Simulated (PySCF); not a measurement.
# GeTe (SMILES [Ge][Te]): HF-D3(BJ)/def2-mTZVP (density fitting, core potential)

Aim: the adiabatic singlet–triplet gap of GeTe at HF-D3(BJ)/def2-mTZVP (density fitting, core potential), from 2 runs. Input form: a Python script.

The calculation is run with PySCF 2.14.0.

8 further runs of the same task are left out: 2 for a known fault of the program, 2 that didn't finish, 4 set aside as unsound or not needed.

**The experiment to reproduce.**

Huber and Herzberg, Constants of Diatomic Molecules quotes, for the gas: bond length 2.34016 Å.

The runs below are set against these values where they give the same quantity.

## 1. The molecule

GeTe: 2 atoms, total charge 0, spin state singlet. SMILES: `[Ge][Te]`. All atoms were displaced at random from a relaxed shape. The run starts from this shape.

Bond lengths: Ge1–Te2 2.225 Å.

## 2. A structure relaxation at HF-D3(BJ)/def2-mTZVP (density fitting, core potential)

mol.xyz

```xyz
2
GeTe
Ge    -0.118858    -0.011596     0.179799
Te    -0.022151     0.065437     2.401471
```

input.py

```python
from pyscf import gto
from pyscf import df
from pyscf.geomopt.geometric_solver import kernel as optimise

molecule = gto.Mole()
molecule.atom = 'mol.xyz'
molecule.charge = 0
molecule.ecp = {'Te': 'def2-svp'}
molecule.verbose = 3
molecule.basis = 'def2-mtzvp'
molecule.max_memory = 1860
molecule.build()

hf = molecule.RHF()
hf = hf.density_fit(auxbasis=df.aug_etb(molecule, beta=2.0))
hf.disp = 'd3bj'
converged, mol_eq = optimise(hf, maxsteps=100, convergence_set='NWCHEM_LOOSE')
print('converged:', converged)
print(mol_eq.tostring())

hf.reset(mol_eq)
molecule = mol_eq
hf.kernel()
etot = hf.e_tot
print('E = %.10f Eh' % etot)
hf.analyze()
```

On the command line:

```console
$ OMP_NUM_THREADS=1 python input.py
```

Log:

```text
convergence_set           NWCHEM_LOOSE
maxiter                   100
----------------------------------------------------------
Custom engine selected.
Bonds will be generated from interatomic distances less than 1.20 times sum of covalent radii
6 internal coordinates being used (instead of 6 Cartesians)
Internal coordinate system (atoms numbered from 1):
Distance 1-2
Translation-X 1-2
Translation-Y 1-2
Translation-Z 1-2
Rotation-A 1-2
Rotation-B 1-2
Rotation-C 1-2
> ===== Optimization Info: ====
> Job type: Energy minimization
> Maximum number of optimization cycles: 100
> Initial / maximum trust radius (Angstrom): 0.100 / 0.300
> Convergence Criteria:
> Will converge when all 5 criteria are reached:
>  |Delta-E| < 1.00e-06
>  RMS-Grad  < 3.00e-03
>  Max-Grad  < 4.50e-03
>  RMS-Disp  < 3.60e-03
>  Max-Disp  < 5.40e-03
> === End Optimization Info ===

Geometry optimization cycle 1
Cartesian coordinates (Angstrom)
 Atom        New coordinates             dX        dY        dZ
  Ge  -0.118858  -0.011596   0.179799    0.000000  0.000000  0.000000
  Te  -0.022151   0.065437   2.401471    0.000000  0.000000  0.000000

WARN: Mole.unit (angstrom) is changed to Bohr

[... 15 lines left out ...]
converged SCF energy = -2342.41662287363
[... 44 lines left out ...]
converged SCF energy = -2342.41783294025
[... 13 lines left out ...]
converged SCF energy = -2342.41783294029
[... 4 lines left out ...]
MO #3   energy= -46.2705989176944  occ= 2
[... 2 lines left out ...]
MO #6   energy= -7.2286674955803   occ= 2
[... 2 lines left out ...]
MO #9   energy= -5.20140654831577  occ= 2
[... 2 lines left out ...]
MO #12  energy= -5.06565600963249  occ= 2
[... 2 lines left out ...]
MO #15  energy= -1.92259623189205  occ= 2
[... 2 lines left out ...]
MO #18  energy= -1.92008826570108  occ= 2
[... 2 lines left out ...]
MO #21  energy= -1.67057408589543  occ= 2
[... 2 lines left out ...]
MO #24  energy= -0.812638471050121 occ= 2
[... 2 lines left out ...]
MO #27  energy= -0.326784400726956 occ= 2
[... 2 lines left out ...]
MO #30  energy= 0.00786129631049663 occ= 0
[... 2 lines left out ...]
MO #33  energy= 0.245942714250612  occ= 0
[... 2 lines left out ...]
MO #36  energy= 0.348355584079742  occ= 0
MO #37  energy= 0.348355584079934  occ= 0
MO #38  energy= 0.366995140481464  occ= 0
MO #39  energy= 0.36699514048153   occ= 0
MO #40  energy= 0.407150610439803  occ= 0
MO #41  energy= 0.482988932126938  occ= 0
MO #42  energy= 0.482988932126972  occ= 0
MO #43  energy= 0.590587558163233  occ= 0
MO #44  energy= 0.65421647538254   occ= 0
MO #45  energy= 0.654216475382582  occ= 0
MO #46  energy= 0.720903760359613  occ= 0
MO #47  energy= 0.801885698029103  occ= 0
MO #48  energy= 0.801885698029133  occ= 0
MO #49  energy= 0.954286047308884  occ= 0
MO #50  energy= 1.23561803288718   occ= 0
MO #51  energy= 1.23561803288726   occ= 0
MO #52  energy= 1.27337313139303   occ= 0
MO #53  energy= 1.6268034156575    occ= 0
MO #54  energy= 1.62680341565754   occ= 0
MO #55  energy= 1.65269824336303   occ= 0
MO #56  energy= 1.65269824336305   occ= 0
MO #57  energy= 1.73479273164574   occ= 0
MO #58  energy= 2.40390093269361   occ= 0
MO #59  energy= 2.40390093269364   occ= 0
MO #60  energy= 2.50378970993579   occ= 0
MO #61  energy= 2.50378970993586   occ= 0
MO #62  energy= 2.62432951379031   occ= 0
MO #63  energy= 4.17863908603001   occ= 0
MO #64  energy= 4.17863908603015   occ= 0
MO #65  energy= 4.2204183085706    occ= 0
MO #66  energy= 4.40850616313155   occ= 0
MO #67  energy= 5.27953513235779   occ= 0
MO #68  energy= 39.4029116127963   occ= 0
MO #69  energy= 39.4029116127964   occ= 0
MO #70  energy= 39.4487995744888   occ= 0
MO #71  energy= 41.4797200883319   occ= 0
MO #72  energy= 105.147685162354   occ= 0
 ** Mulliken atomic charges  **
charge of    0Ge =     -1.02943
charge of    1Te =      1.02943
Dipole moment(X, Y, Z, Debye): -0.07895, -0.06289, -1.81369
```

It took 11 s on 1 thread of Arm Neoverse V1, shared host; peak memory 0.21 GiB.

Steps, from the record of the run:

| step | energy from the first frame kept (eV) | largest force (eV/Å) |
| --- | --- | --- |
| 0 | 0.0000 | 2.7151 |
| 1 | -0.0958 | 1.1303 |
| 2 | -0.1276 | 0.2201 |
| 3 | -0.1287 | 0.0246 |
| 4 | -0.1287 | 0.0005 |

After the run. Bond lengths: Ge1–Te2 2.326 Å.

## 3. The triplet at the same level

start.xyz

```xyz
2

Ge    -0.118858    -0.011596     0.179799
Te    -0.022151     0.065437     2.401471
```

run.py

```python
from pyscf import gto, scf
from pyscf import df
from pyscf.geomopt.geometric_solver import kernel as optimise

mol = gto.M(
    atom='start.xyz',
    verbose=3,
    max_memory=1860,
    ecp={'Te': 'def2-svp'},
    basis='def2-mtzvp',
    charge=0,
    spin=2,
)

myscf = scf.UHF(mol)
myscf = myscf.density_fit(auxbasis=df.aug_etb(mol, beta=2.0))
myscf.disp = 'd3bj'
converged, mol_eq = optimise(myscf, maxsteps=100, convergence_set='NWCHEM_LOOSE')
print('converged:', converged)
print(mol_eq.tostring())

myscf.reset(mol_eq)
mol = mol_eq
myscf.kernel()
if not myscf.converged:
    myscf = myscf.newton().run(myscf.mo_coeff, myscf.mo_occ)
energy = myscf.e_tot
print('E = %.10f Eh' % energy)
dip = myscf.dip_moment()
pop, q = myscf.mulliken_pop()
```

On the command line:

```console
$ OMP_NUM_THREADS=1 python run.py
```

Log:

```text
convergence_set           NWCHEM_LOOSE
maxiter                   100
----------------------------------------------------------
Custom engine selected.
Bonds will be generated from interatomic distances less than 1.20 times sum of covalent radii
6 internal coordinates being used (instead of 6 Cartesians)
Internal coordinate system (atoms numbered from 1):
Distance 1-2
Translation-X 1-2
Translation-Y 1-2
Translation-Z 1-2
Rotation-A 1-2
Rotation-B 1-2
Rotation-C 1-2
> ===== Optimization Info: ====
> Job type: Energy minimization
> Maximum number of optimization cycles: 100
> Initial / maximum trust radius (Angstrom): 0.100 / 0.300
> Convergence Criteria:
> Will converge when all 5 criteria are reached:
>  |Delta-E| < 1.00e-06
>  RMS-Grad  < 3.00e-03
>  Max-Grad  < 4.50e-03
>  RMS-Disp  < 3.60e-03
>  Max-Disp  < 5.40e-03
> === End Optimization Info ===

Geometry optimization cycle 1
Cartesian coordinates (Angstrom)
 Atom        New coordinates             dX        dY        dZ
  Ge  -0.118858  -0.011596   0.179799    0.000000  0.000000  0.000000
  Te  -0.022151   0.065437   2.401471    0.000000  0.000000  0.000000

WARN: Mole.unit (angstrom) is changed to Bohr

WARN: HOMO -0.366965146172215 >= LUMO -0.655903763578593

WARN: HOMO 0.0131190243164727 >= LUMO -0.0819827623729431

converged SCF energy = -2342.32779038071  <S^2> = 2.085564  2S+1 = 3.0565105
[... 6 lines left out ...]
Step    0 : Gradient = 8.034e-02/8.034e-02 (rms/max) Energy = -2342.3277903807
[... 7 lines left out ...]
converged SCF energy = -2342.34271618777  <S^2> = 2.0619711  2S+1 = 3.0410334
[... 14 lines left out ...]
converged SCF energy = -2342.3430408078  <S^2> = 2.056952  2S+1 = 3.0377307
[... 14 lines left out ...]
converged SCF energy = -2342.34311747992  <S^2> = 2.0538876  2S+1 = 3.0357125
[... 9 lines left out ...]
Geometry optimization cycle 5
Cartesian coordinates (Angstrom)
 Atom        New coordinates             dX        dY        dZ
  Ge  -0.124231  -0.015876   0.056355   -0.000043 -0.000034 -0.000982
  Te  -0.016778   0.069717   2.524915    0.000043  0.000034  0.000982
converged SCF energy = -2342.34311818529  <S^2> = 2.0538593  2S+1 = 3.0356939
--------------- DFUHF_Scanner gradients ---------------
         x                y                z
0 Ge     0.0000005053     0.0000004025     0.0000116085
1 Te    -0.0000005053    -0.0000004025    -0.0000116085
----------------------------------------------
cycle 5: E = -2342.34311819  dE = -7.05365e-07  norm(grad) = 1.64423e-05
Step    4 : Displace = 9.839e-04/9.839e-04 (rms/max) Trust = 2.828e-01 (+) Grad = 1.163e-05/1.163e-05 (rms/max) E (change) = -2342.3431181853 (-7.054e-07) Quality = 1.036
Hessian Eigenvalues: 5.00000e-02 5.00000e-02 5.00000e-02 ... 5.00000e-02 5.00000e-02 9.84823e-02
Converged! =D

converged: True
Ge         -0.12423139       -0.01587623        0.05635498
Te         -0.01677761        0.06971723        2.52491502

WARN: HOMO -0.341413150379831 >= LUMO -0.68388956962481

WARN: HOMO 0.0372601145480076 >= LUMO -0.100922619295305

converged SCF energy = -2342.34311819071  <S^2> = 2.0535879  2S+1 = 3.0355151
E = -2342.3431181907 Eh
Dipole moment(X, Y, Z, Debye): -0.10172, -0.08103, -2.33693
 ** Mulliken pop       alpha | beta **
pop of  0 Ge 1s        0.99984 | 0.99984
pop of  0 Ge 2s        1.00090 | 1.00088
pop of  0 Ge 3s        0.58711 | 0.58556
[... 69 lines of this table left out ...]
In total            29.00000 | 27.00000
 ** Mulliken atomic charges   ( Nelec_alpha | Nelec_beta ) **
charge of  0Ge =      0.26784  (    16.64544     15.08672 )
charge of  1Te =     -0.26784  (    12.35456     11.91328 )
```

Wall time 20 s (1 thread of Arm Neoverse V1, shared host); peak memory 0.22 GiB.

Steps, from the record of the run:

```
step  energy from the first frame kept (eV)  largest force (eV/Å)
   0                                 0.0000                4.1311
   1                                -0.4062                0.4781
   2                                -0.4150                0.2018
   3                                -0.4171                0.0188
   4                                -0.4171                0.0006
```

After the run. Bond lengths: Ge1–Te2 2.472 Å.

## 4. Results

Level: HF-D3(BJ)/def2-mTZVP (density fitting, core potential).

| quantity | value |
| --- | --- |
| singlet: total energy at the end | -2342.41783 Eh |
| singlet: dipole moment | 1.82 D |
| singlet: HOMO energy | -8.89 eV |
| singlet: LUMO energy | 0.21 eV |
| singlet: HOMO–LUMO gap | 9.11 eV |
| singlet: bond length | 2.326 Å |
| singlet: dispersion energy | -50.82 kJ/mol |
| triplet: total energy at the end | -2342.34312 Eh |
| triplet: dipole moment | 2.34 D |
| triplet: HOMO energy (highest over α and β) | -7.31 eV |
| triplet: LUMO energy (lowest over α and β) | -1.86 eV |
| triplet: bond length | 2.472 Å |
| triplet: dispersion energy | -48.85 kJ/mol |
| triplet: ⟨S²⟩ | 2.054 |
| adiabatic energy of the triplet above the singlet (no zero-point term) | 2.033 eV |

The adiabatic energy of the triplet above the singlet (no zero-point term) is 2.03 eV (196 kJ/mol). The optimisation (singlet) took 4 steps and changed the energy by -0.129 eV. At HF-D3(BJ)/def2-mTZVP: The measured bond length is 2.340 Å (Huber and Herzberg, Constants of Diatomic Molecules); the computed value is 0.014 Å (0.6 %) too low. The optimisation (triplet) took 4 steps and changed the energy by -0.417 eV.
